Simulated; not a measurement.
# C8H14O3Zr: a spread of methods and bases

How do the results and run time of C8H14O3Zr respond when the settings are drawn wide?

Computed with an electronic-structure code, Gaussian basis. Level: the settings change from run to run.

1 further run of the same task is left out (for a known fault of the program).

### Step 1. The relaxed structure

The structure was relaxed beforehand with PBE0-D4 in a triple-zeta def2 set. Zr takes a core potential in def2 sets; no spin-orbit term is included.

26 atoms, charge 0, spin multiplicity 1.

Atoms are counted from 1 here; the program's logs count them from 0.

Bond lengths: C1–O2 1.381 Å, C1–H13 1.099 Å, C1–H14 1.097 Å, C1–H15 1.097 Å, O2–Zr3 1.935 Å, Zr3–O4 1.937 Å, Zr3–O6 1.937 Å, Zr3–C8 2.543 Å, Zr3–C9 2.536 Å, Zr3–C10 2.540 Å, Zr3–C11 2.537 Å, Zr3–C12 2.543 Å, O4–C5 1.382 Å, C5–H16 1.097 Å, C5–H17 1.099 Å, C5–H18 1.097 Å, O6–C7 1.382 Å, C7–H19 1.097 Å and more. Angles: O2–C1–H13 111.5°, O2–C1–H14 110.8°, O2–C1–H15 110.8°, H13–C1–H14 107.8°, H13–C1–H15 107.8°, H14–C1–H15 107.9°, C1–O2–Zr3 163.3°, O2–Zr3–O4 106.1°, O2–Zr3–O6 106.1°, O2–Zr3–C8 134.1°, O2–Zr3–C9 102.0°, O2–Zr3–C10 85.1°, O2–Zr3–C11 102.7°, O2–Zr3–C12 134.7°, O4–Zr3–O6 106.2°, O4–Zr3–C8 86.2°, O4–Zr3–C9 92.8°, O4–Zr3–C10 124.1° and more.

Coordinates:

```xyz
26
C8H14O3Zr
C    -2.57175   -0.51597    2.17792
O    -1.39531   -0.10019    1.58494
Zr    0.04907    0.17861    0.32723
O     1.66684   -0.37290    1.23805
C     2.83752   -1.05468    1.51125
O     0.18877    2.09553    0.08790
C     0.21495    3.32683   -0.53910
C     0.93123   -1.12235   -1.67172
C    -0.04184   -1.94349   -1.05829
C    -1.29752   -1.32202   -1.21822
C    -1.10115   -0.11225   -1.91495
C     0.27816    0.00692   -2.19986
H    -3.15055   -1.16843    1.50927
H    -3.20259    0.34302    2.43737
H    -2.36752   -1.07566    3.09875
H     2.75756   -1.60212    2.45830
H     3.07397   -1.78182    0.72177
H     3.68278   -0.36055    1.59345
H    -0.57069    3.98198   -0.14356
H     0.05826    3.23063   -1.62266
H     1.17965    3.82431   -0.38144
H     1.99316   -1.31721   -1.70825
H     0.14549   -2.87823   -0.54962
H    -2.24117   -1.69444   -0.84744
H    -1.86757    0.60273   -2.17758
H     0.75023    0.83175   -2.71354
```

### Step 2. wB97X/def2-mTZVPP

Set apart from the defaults: charge +1, multiplicity 2, atoms shaken by 0.08 Å, the search for lower states set to off.

in.yaml reads:

```yaml
crystal:
  periodic: [false, false, false]
  atoms:
    - {symbol: C, position_ang: [-2.562394, -0.529062, 2.159225]}
    - {symbol: O, position_ang: [-1.607090, -0.154406, 1.599359]}
    - {symbol: Zr, position_ang: [0.067398, 0.240761, 0.261848]}
    - {symbol: O, position_ang: [1.690094, -0.437095, 1.058935]}
    - {symbol: C, position_ang: [2.887043, -1.074789, 1.674096]}
    - {symbol: O, position_ang: [0.153009, 2.109774, -0.075337]}
    - {symbol: C, position_ang: [0.138650, 3.315206, -0.515065]}
    - {symbol: C, position_ang: [0.945445, -1.073741, -1.750765]}
    - {symbol: C, position_ang: [-0.213031, -2.017022, -1.105020]}
    - {symbol: C, position_ang: [-1.134962, -1.379132, -1.239340]}
    - {symbol: C, position_ang: [-1.009747, 0.046118, -1.904273]}
    - {symbol: C, position_ang: [0.120428, 0.073518, -2.200826]}
    - {symbol: H, position_ang: [-3.145628, -1.055820, 1.478365]}
    - {symbol: H, position_ang: [-3.306690, 0.321326, 2.494508]}
    - {symbol: H, position_ang: [-2.364617, -1.027374, 3.026573]}
    - {symbol: H, position_ang: [2.820099, -1.589652, 2.371685]}
    - {symbol: H, position_ang: [3.058879, -1.723150, 0.739795]}
    - {symbol: H, position_ang: [3.734166, -0.436745, 1.642031]}
    - {symbol: H, position_ang: [-0.698565, 3.993997, -0.143269]}
    - {symbol: H, position_ang: [0.060237, 3.402109, -1.573864]}
    - {symbol: H, position_ang: [1.193679, 3.769071, -0.325843]}
    - {symbol: H, position_ang: [1.991096, -1.343394, -1.693662]}
    - {symbol: H, position_ang: [0.154833, -2.899190, -0.502461]}
    - {symbol: H, position_ang: [-2.146644, -1.619995, -0.803290]}
    - {symbol: H, position_ang: [-2.034726, 0.621688, -2.175598]}
    - {symbol: H, position_ang: [0.638237, 0.704796, -2.722351]}
basis:
  gaussian: {orbitals: def2-mTZVPP}
total_charge: 1
magnetization: {spin_polarized: true, initial_magnetization: 1}
hamiltonian: {xc: {name: wB97X}}
scf: {lower_state_search: off}
```

The run is started by

```console
> dft run in.yaml --threads 11 --pin off --events-out ev --progress --plain --max-ram 174080MiB --backend cuda --devices 0, --max-vram 75GiB
```

The program printed, shortened:

```text
Functional definition: wB97X
  name "wB97X"
  cite "Chai & Head-Gordon, J. Chem. Phys. 128, 084106 (2008) doi:10.1063/1.2834918"
  cite "Becke, J. Chem. Phys. 107, 8554 (1997) doi:10.1063/1.475007"
[...]
  # The coefficients of nought are those of the uniform gas.
[...]
      + exact_x_lr(omega)
[...]
      + integral(e_c_pw_opposite_spin*poly(b97_u_opposite, 1, cos1, cos2, cos3, cos4))
[...]
3089 factors; their error is unknown
761 factors; integrals over basis functions are off by at most 6.3e-6 eV
[...]
mean field -15933.22128353 eV, -585.5350822446 hartree, gradient 8.4e-6 eV, S^2 0.771602; 0 other end points of the search recorded, 0 dependent functions left out
reference -15933.22123319 eV, -585.5350803945 hartree; 49, 48 occupied and 278, 279 virtual orbitals, 3089 factors
Total energy: -15933.22123319 eV, -585.5350803945 hartree
Checks for a lower state left out: stability, starts, cluster_reference, orbital_swaps, neighbouring_geometries, increment
```

It took 7 s on 1 × H100 with 11 threads of AMD EPYC 7R13, shared host.

⟨S²⟩ 0.772.

### Step 3. SPW92/def2-SVP

This run has charge +1, multiplicity 2.

in.yaml reads:

```yaml
crystal:
  periodic: [false, false, false]
  atoms:
    - {symbol: C, position_ang: [-2.571753, -0.515970, 2.177924]}
    - {symbol: O, position_ang: [-1.395312, -0.100191, 1.584943]}
    - {symbol: Zr, position_ang: [0.049074, 0.178605, 0.327230]}
    - {symbol: O, position_ang: [1.666845, -0.372902, 1.238051]}
    - {symbol: C, position_ang: [2.837523, -1.054678, 1.511248]}
    - {symbol: O, position_ang: [0.188775, 2.095530, 0.087902]}
    - {symbol: C, position_ang: [0.214948, 3.326831, -0.539099]}
    - {symbol: C, position_ang: [0.931227, -1.122349, -1.671716]}
    - {symbol: C, position_ang: [-0.041838, -1.943487, -1.058289]}
    - {symbol: C, position_ang: [-1.297523, -1.322024, -1.218220]}
    - {symbol: C, position_ang: [-1.101145, -0.112254, -1.914954]}
    - {symbol: C, position_ang: [0.278160, 0.006924, -2.199864]}
    - {symbol: H, position_ang: [-3.150551, -1.168427, 1.509271]}
    - {symbol: H, position_ang: [-3.202587, 0.343018, 2.437369]}
    - {symbol: H, position_ang: [-2.367520, -1.075657, 3.098750]}
    - {symbol: H, position_ang: [2.757558, -1.602123, 2.458298]}
    - {symbol: H, position_ang: [3.073966, -1.781822, 0.721774]}
    - {symbol: H, position_ang: [3.682780, -0.360545, 1.593449]}
    - {symbol: H, position_ang: [-0.570690, 3.981982, -0.143563]}
    - {symbol: H, position_ang: [0.058264, 3.230630, -1.622656]}
    - {symbol: H, position_ang: [1.179651, 3.824314, -0.381439]}
    - {symbol: H, position_ang: [1.993157, -1.317212, -1.708254]}
    - {symbol: H, position_ang: [0.145485, -2.878234, -0.549623]}
    - {symbol: H, position_ang: [-2.241170, -1.694439, -0.847439]}
    - {symbol: H, position_ang: [-1.867570, 0.602726, -2.177576]}
    - {symbol: H, position_ang: [0.750234, 0.831747, -2.713536]}
basis:
  gaussian: {orbitals: def2-SVP}
total_charge: 1
magnetization: {spin_polarized: true, initial_magnetization: 1}
hamiltonian: {xc: {name: SPW92}}
output: {forces: true}
```

The run is started by

```console
> dft run in.yaml --threads 11 --pin off --events-out ev --progress --plain --max-ram 174080MiB --backend cpu
```

The program printed, shortened:

```text
Functional definition: SPW92
  name "SPW92"
  cite "Dirac, Proc. Camb. Phil. Soc. 26, 376 (1930) doi:10.1017/S0305004100016108"
  cite "Slater, Phys. Rev. 81, 385 (1951) doi:10.1103/PhysRev.81.385"
  cite "Perdew & Wang, Phys. Rev. B 45, 13244 (1992) doi:10.1103/PhysRevB.45.13244"
[...]
2783 factors; their error is unknown
[...]
mean field -15806.37246384 eV, -580.8734741020 hartree, gradient 2.7e-6 eV, S^2 0.752135; 20 other end points of the search recorded, 0 dependent functions left out
[...]
reference -15806.37254118 eV, -580.8734769442 hartree; 49, 48 occupied and 206, 207 virtual orbitals, 2783 factors
Total energy: -15806.37254118 eV, -580.8734769442 hartree
Atom 0 at    -2.571753    -0.515970     2.177924 Å, force     0.821118     0.507158     0.213740 eV/Å
Atom 1 at    -1.395312    -0.100191     1.584943 Å, force    -0.541935    -0.440819    -0.475230 eV/Å
[...]
Atom 16 at     3.073966    -1.781822     0.721774 Å, force     0.073220    -0.401286    -0.492671 eV/Å
Atom 17 at     3.682780    -0.360545     1.593449 Å, force     0.468071     0.376275    -0.067655 eV/Å
Atom 18 at    -0.570690     3.981982    -0.143563 Å, force    -0.406970     0.411836     0.353951 eV/Å
Atom 19 at     0.058264     3.230630    -1.622656 Å, force    -0.096624    -0.068319    -0.547877 eV/Å
Atom 20 at     1.179651     3.824314    -0.381439 Å, force     0.535176     0.324981     0.233829 eV/Å
Atom 21 at     1.993157    -1.317212    -1.708254 Å, force     0.767988    -0.191651    -0.127004 eV/Å
Atom 22 at     0.145485    -2.878234    -0.549623 Å, force     0.115251    -0.695172     0.295266 eV/Å
Atom 23 at    -2.241170    -1.694439    -0.847439 Å, force    -0.703779    -0.334386     0.172876 eV/Å
Atom 24 at    -1.867570     0.602726    -2.177576 Å, force    -0.554867     0.476492    -0.270117 eV/Å
Atom 25 at     0.750234     0.831747    -2.713536 Å, force     0.322249     0.557461    -0.440961 eV/Å
Dipole moment:    -0.046665    -0.099829    -0.099783 e Å
```

It took 23 s on 11 threads of AMD EPYC 7R13, shared host.

Largest force 1.020 eV/Å, ⟨S²⟩ 0.752.

### Step 4. B97/STO-3G

Edit in.yaml of step 3 so:

```diff
@@ -30,6 +30,3 @@
 basis:
-  gaussian: {orbitals: def2-SVP}
-total_charge: 1
-magnetization: {spin_polarized: true, initial_magnetization: 1}
-hamiltonian: {xc: {name: SPW92}}
-output: {forces: true}
+  gaussian: {orbitals: STO-3G}
+hamiltonian: {xc: {name: B97}}
```

The command is unchanged.

The program printed, shortened:

```text
Functional definition: B97
  name "B97"
  cite "Becke, J. Chem. Phys. 107, 8554 (1997) doi:10.1063/1.475007"
[...]
      + integral(e_c_pw_opposite_spin*poly(b97_u_opposite, cos0, cos1, cos2))
1321 factors; integrals over basis functions are off by at most 4.8e-5 eV
[...]
mean field -109852.35665177 eV, -4036.9996463509 hartree, gradient 2.4e-5 eV, S^2 0.000000; 0 other end points of the search recorded, 0 dependent functions left out
reference -109852.35667824 eV, -4036.9996473236 hartree; 63, 63 occupied and 33, 33 virtual orbitals, 1321 factors
Total energy: -109852.35667824 eV, -4036.9996473236 hartree
```

Wall time 2.5 s (11 threads of AMD EPYC 7R13, shared host).

### Step 5. SVWN5/x2c-TZVPPall

Set apart from the defaults: atoms shaken by 0.08 Å.

in.yaml reads:

```yaml
crystal:
  periodic: [false, false, false]
  atoms:
    - {symbol: C, position_ang: [-2.401559, -0.528662, 2.103389]}
    - {symbol: O, position_ang: [-1.478539, -0.146319, 1.460540]}
    - {symbol: Zr, position_ang: [0.159064, 0.051895, 0.480815]}
    - {symbol: O, position_ang: [1.688595, -0.487518, 1.328435]}
    - {symbol: C, position_ang: [2.941974, -1.170991, 1.479706]}
    - {symbol: O, position_ang: [0.225385, 2.107244, 0.059492]}
    - {symbol: C, position_ang: [0.239850, 3.165265, -0.556420]}
    - {symbol: C, position_ang: [0.990604, -1.143921, -1.632205]}
    - {symbol: C, position_ang: [-0.011714, -2.006539, -1.087585]}
    - {symbol: C, position_ang: [-1.284068, -1.136229, -1.297915]}
    - {symbol: C, position_ang: [-1.085913, -0.194612, -1.831201]}
    - {symbol: C, position_ang: [0.308637, 0.124866, -2.234174]}
    - {symbol: H, position_ang: [-3.220173, -1.325663, 1.544162]}
    - {symbol: H, position_ang: [-3.148182, 0.284043, 2.429324]}
    - {symbol: H, position_ang: [-2.437583, -1.032133, 3.189107]}
    - {symbol: H, position_ang: [2.638121, -1.468252, 2.544463]}
    - {symbol: H, position_ang: [2.951350, -1.692470, 0.702897]}
    - {symbol: H, position_ang: [3.752792, -0.324535, 1.654008]}
    - {symbol: H, position_ang: [-0.558364, 3.965681, -0.202231]}
    - {symbol: H, position_ang: [0.096035, 3.180136, -1.862348]}
    - {symbol: H, position_ang: [1.178287, 3.847405, -0.362862]}
    - {symbol: H, position_ang: [2.013482, -1.413324, -1.847146]}
    - {symbol: H, position_ang: [0.055273, -2.859493, -0.652359]}
    - {symbol: H, position_ang: [-2.207806, -1.713166, -0.871644]}
    - {symbol: H, position_ang: [-1.738810, 0.634815, -2.033066]}
    - {symbol: H, position_ang: [0.651905, 0.860528, -2.563387]}
basis:
  gaussian: {orbitals: x2c-TZVPPall}
hamiltonian: {xc: {name: SVWN5}}
output: {forces: true}
```

The run is started by

```console
> dft run in.yaml --threads 11 --pin off --events-out ev --progress --plain --max-ram 174080MiB --backend cuda --devices 0, --max-vram 75GiB
```

The program printed, shortened:

```text
Functional definition: SVWN5
  name "SVWN5"
  cite "Dirac, Proc. Camb. Phil. Soc. 26, 376 (1930) doi:10.1017/S0305004100016108"
  cite "Slater, Phys. Rev. 81, 385 (1951) doi:10.1103/PhysRev.81.385"
  cite "Vosko, Wilk & Nusair, Can. J. Phys. 58, 1200 (1980) doi:10.1139/p80-159"
[...]
3258 factors; their error is unknown
[...]
mean field -112349.58909691 eV, -4128.7712460248 hartree, gradient 5.1e-5 eV, S^2 0.000000; 0 other end points of the search recorded, 0 dependent functions left out
[...]
reference -112349.58917021 eV, -4128.7712487184 hartree; 63, 63 occupied and 553, 553 virtual orbitals, 3258 factors
Total energy: -112349.58917021 eV, -4128.7712487184 hartree
Relativity: scalar
Atom 0 at    -2.401559    -0.528662     2.103389 Å, force   -12.147889    -4.241272     6.264898 eV/Å
Atom 1 at    -1.478539    -0.146319     1.460540 Å, force     8.018138     2.372504    -4.063959 eV/Å
[...]
Atom 16 at     2.951350    -1.692470     0.702897 Å, force     1.219863    -5.521097    -6.380159 eV/Å
Atom 17 at     3.752792    -0.324535     1.654008 Å, force    -1.025035    -1.762457    -0.816664 eV/Å
Atom 18 at    -0.558364     3.965681    -0.202231 Å, force     0.481702    -1.166338    -0.623676 eV/Å
Atom 19 at     0.096035     3.180136    -1.862348 Å, force     0.345042    -0.352314     2.852636 eV/Å
Atom 20 at     1.178287     3.847405    -0.362862 Å, force    -0.625327    -0.994563    -0.579048 eV/Å
Atom 21 at     2.013482    -1.413324    -1.847146 Å, force     0.544899     0.004008     0.243094 eV/Å
Atom 22 at     0.055273    -2.859493    -0.652359 Å, force     0.448365    -5.790324     2.754893 eV/Å
Atom 23 at    -2.207806    -1.713166    -0.871644 Å, force     1.077961     1.604409    -0.805614 eV/Å
Atom 24 at    -1.738810     0.634815    -2.033066 Å, force    -0.947433     0.373653    -0.193551 eV/Å
Atom 25 at     0.651905     0.860528    -2.563387 Å, force     5.478262    11.658931    -5.334998 eV/Å
Dipole moment:     0.411911    -0.511426     0.217433 e Å
```

Run time: 9.5 s. Hardware: 1 × H100 with 11 threads of AMD EPYC 7R13, shared host.

Largest force 31.678 eV/Å, dipole 3.32 D.

### Step 6. PBE0-DH/STO-3G

This run has charge +1, multiplicity 2, a grid of angular degree 23.

in.yaml reads:

```yaml
crystal:
  periodic: [false, false, false]
  atoms:
    - {symbol: C, position_ang: [-2.571753, -0.515970, 2.177924]}
    - {symbol: O, position_ang: [-1.395312, -0.100191, 1.584943]}
    - {symbol: Zr, position_ang: [0.049074, 0.178605, 0.327230]}
    - {symbol: O, position_ang: [1.666845, -0.372902, 1.238051]}
    - {symbol: C, position_ang: [2.837523, -1.054678, 1.511248]}
    - {symbol: O, position_ang: [0.188775, 2.095530, 0.087902]}
    - {symbol: C, position_ang: [0.214948, 3.326831, -0.539099]}
    - {symbol: C, position_ang: [0.931227, -1.122349, -1.671716]}
    - {symbol: C, position_ang: [-0.041838, -1.943487, -1.058289]}
    - {symbol: C, position_ang: [-1.297523, -1.322024, -1.218220]}
    - {symbol: C, position_ang: [-1.101145, -0.112254, -1.914954]}
    - {symbol: C, position_ang: [0.278160, 0.006924, -2.199864]}
    - {symbol: H, position_ang: [-3.150551, -1.168427, 1.509271]}
    - {symbol: H, position_ang: [-3.202587, 0.343018, 2.437369]}
    - {symbol: H, position_ang: [-2.367520, -1.075657, 3.098750]}
    - {symbol: H, position_ang: [2.757558, -1.602123, 2.458298]}
    - {symbol: H, position_ang: [3.073966, -1.781822, 0.721774]}
    - {symbol: H, position_ang: [3.682780, -0.360545, 1.593449]}
    - {symbol: H, position_ang: [-0.570690, 3.981982, -0.143563]}
    - {symbol: H, position_ang: [0.058264, 3.230630, -1.622656]}
    - {symbol: H, position_ang: [1.179651, 3.824314, -0.381439]}
    - {symbol: H, position_ang: [1.993157, -1.317212, -1.708254]}
    - {symbol: H, position_ang: [0.145485, -2.878234, -0.549623]}
    - {symbol: H, position_ang: [-2.241170, -1.694439, -0.847439]}
    - {symbol: H, position_ang: [-1.867570, 0.602726, -2.177576]}
    - {symbol: H, position_ang: [0.750234, 0.831747, -2.713536]}
basis:
  gaussian: {orbitals: STO-3G, final_grid: {core_spheres: 8, valence_spheres: 7, degree: 23}}
total_charge: 1
magnetization: {spin_polarized: true, initial_magnetization: 1}
hamiltonian: {xc: {name: PBE0-DH}}
```

The run is started by

```console
> dft run in.yaml --threads 11 --pin off --events-out ev --progress --plain --max-ram 174080MiB --backend cpu
```

The program printed, shortened:

```text
Functional definition: PBE0-DH
  name "PBE0-DH"
  cite "Brémond & Adamo, J. Chem. Phys. 135, 024106 (2011) doi:10.1063/1.3604569"
  cite "Perdew, Burke & Ernzerhof, Phys. Rev. Lett. 77, 3865 (1996) doi:10.1103/PhysRevLett.77.3865"
[...]
1320 factors; integrals over basis functions are off by at most 5.5e-5 eV
[...]
mean field -109823.23501390 eV, -4035.9294458984 hartree, gradient 2.7e-6 eV, S^2 0.820025; 8 other end points of the search recorded, 0 dependent functions left out
25 core orbitals not correlated: weight in the atoms' cores, before any rotation towards them, 0.999 or more for the frozen orbitals, at most 0.000 for the correlated occupied ones
reference -109823.23502983 eV, -4035.9294464840 hartree; 38, 37 occupied and 33, 34 virtual orbitals, 1320 factors
second order -25.75247291 eV of doubles, -0.00000000 eV of singles
Total energy: -109826.45408895 eV, -4036.0477447245 hartree
```

Run time: 12 s. Hardware: 11 threads of AMD EPYC 7R13, shared host.

⟨S²⟩ 0.820.

### Step 7. PBE0/cc-pVTZ-DK

Set apart from the defaults: atoms shaken by 0.08 Å, D3(BJ) with three-body dispersion, the search for lower states set to full.

in.yaml reads:

```yaml
crystal:
  periodic: [false, false, false]
  atoms:
    - {symbol: C, position_ang: [-2.719911, -0.523746, 2.194640]}
    - {symbol: O, position_ang: [-1.440941, 0.002004, 1.658445]}
    - {symbol: Zr, position_ang: [0.110738, 0.182258, 0.225295]}
    - {symbol: O, position_ang: [1.628934, -0.481074, 1.168405]}
    - {symbol: C, position_ang: [2.972146, -1.138899, 1.468435]}
    - {symbol: O, position_ang: [0.068183, 2.019176, 0.019681]}
    - {symbol: C, position_ang: [0.216589, 3.321932, -0.478938]}
    - {symbol: C, position_ang: [0.947374, -1.120431, -1.649660]}
    - {symbol: C, position_ang: [-0.077146, -1.886520, -1.024139]}
    - {symbol: C, position_ang: [-1.254620, -1.349490, -1.200433]}
    - {symbol: C, position_ang: [-0.999541, -0.077309, -1.980271]}
    - {symbol: C, position_ang: [0.248316, -0.001106, -2.326572]}
    - {symbol: H, position_ang: [-3.159940, -1.117181, 1.444629]}
    - {symbol: H, position_ang: [-3.152751, 0.408431, 2.435872]}
    - {symbol: H, position_ang: [-2.370482, -1.108511, 3.008871]}
    - {symbol: H, position_ang: [2.738252, -1.656291, 2.429298]}
    - {symbol: H, position_ang: [3.172165, -1.806028, 0.721182]}
    - {symbol: H, position_ang: [3.642945, -0.412252, 1.669413]}
    - {symbol: H, position_ang: [-0.518607, 3.893803, -0.317722]}
    - {symbol: H, position_ang: [0.031550, 3.232383, -1.732994]}
    - {symbol: H, position_ang: [1.172143, 3.742558, -0.447743]}
    - {symbol: H, position_ang: [1.915524, -1.401498, -1.666244]}
    - {symbol: H, position_ang: [0.225860, -2.819539, -0.597773]}
    - {symbol: H, position_ang: [-2.276596, -1.673171, -0.837120]}
    - {symbol: H, position_ang: [-1.743273, 0.586855, -2.117460]}
    - {symbol: H, position_ang: [0.741707, 0.861771, -2.723427]}
basis:
  gaussian: {orbitals: cc-pVTZ-DK}
hamiltonian: {xc: {name: PBE0}, dispersion: d3bjatm}
scf: {lower_state_search: full}
output: {forces: true}
```

The run is started by

```console
> dft run in.yaml --threads 11 --pin off --events-out ev --progress --plain --max-ram 174080MiB --backend cuda --devices 0, --max-vram 75GiB
```

The program printed, shortened:

```text
Functional definition: PBE0
  name "PBE0"
  cite "Adamo & Barone, J. Chem. Phys. 110, 6158 (1999) doi:10.1063/1.478522"
  cite "Perdew, Burke & Ernzerhof, Phys. Rev. Lett. 77, 3865 (1996) doi:10.1103/PhysRevLett.77.3865"
  parent pbe
[...]
3413 factors; their error is unknown
[...]
mean field -112570.73526260 eV, -4136.8982177156 hartree, gradient 5.2e-5 eV, S^2 0.000000; 3 other end points of the search recorded, 0 dependent functions left out
[...]
reference -112570.73532272 eV, -4136.8982199252 hartree; 63, 63 occupied and 540, 540 virtual orbitals, 3413 factors
Total energy: -112571.38307770 eV, -4136.9220244814 hartree
Relativity: scalar
Atom 0 at    -2.719911    -0.523746     2.194640 Å, force     4.400152     1.515739    -1.219269 eV/Å
Atom 1 at    -1.440941     0.002004     1.658445 Å, force     0.765362    -0.567938    -1.559738 eV/Å
[...]
Atom 16 at     3.172165    -1.806028     0.721182 Å, force     0.841729    -1.595861    -1.990507 eV/Å
Atom 17 at     3.642945    -0.412252     1.669413 Å, force     2.380199     2.343419     0.175611 eV/Å
Atom 18 at    -0.518607     3.893803    -0.317722 Å, force    -5.514591     4.530368     2.412701 eV/Å
Atom 19 at     0.031550     3.232383    -1.732994 Å, force     0.692173     0.147458     2.701630 eV/Å
Atom 20 at     1.172143     3.742558    -0.447743 Å, force     1.531583     0.548132     0.794605 eV/Å
Atom 21 at     1.915524    -1.401498    -1.666244 Å, force     3.038377    -0.592291    -0.228261 eV/Å
Atom 22 at     0.225860    -2.819539    -0.597773 Å, force    -0.367791    -0.386692     0.582602 eV/Å
Atom 23 at    -2.276596    -1.673171    -0.837120 Å, force     1.567171     0.453402    -0.468694 eV/Å
Atom 24 at    -1.743273     0.586855    -2.117460 Å, force    -2.340258     2.217481    -0.752499 eV/Å
Atom 25 at     0.741707     0.861771    -2.723427 Å, force     0.181000     0.189759    -0.510561 eV/Å
Dipole moment:     0.329467    -0.040013    -0.310522 e Å
```

Run time: 11 s. Hardware: 1 × H100 with 11 threads of AMD EPYC 7R13, shared host.

Largest force 9.300 eV/Å, dipole 2.18 D.

[end of part 1 of 2]
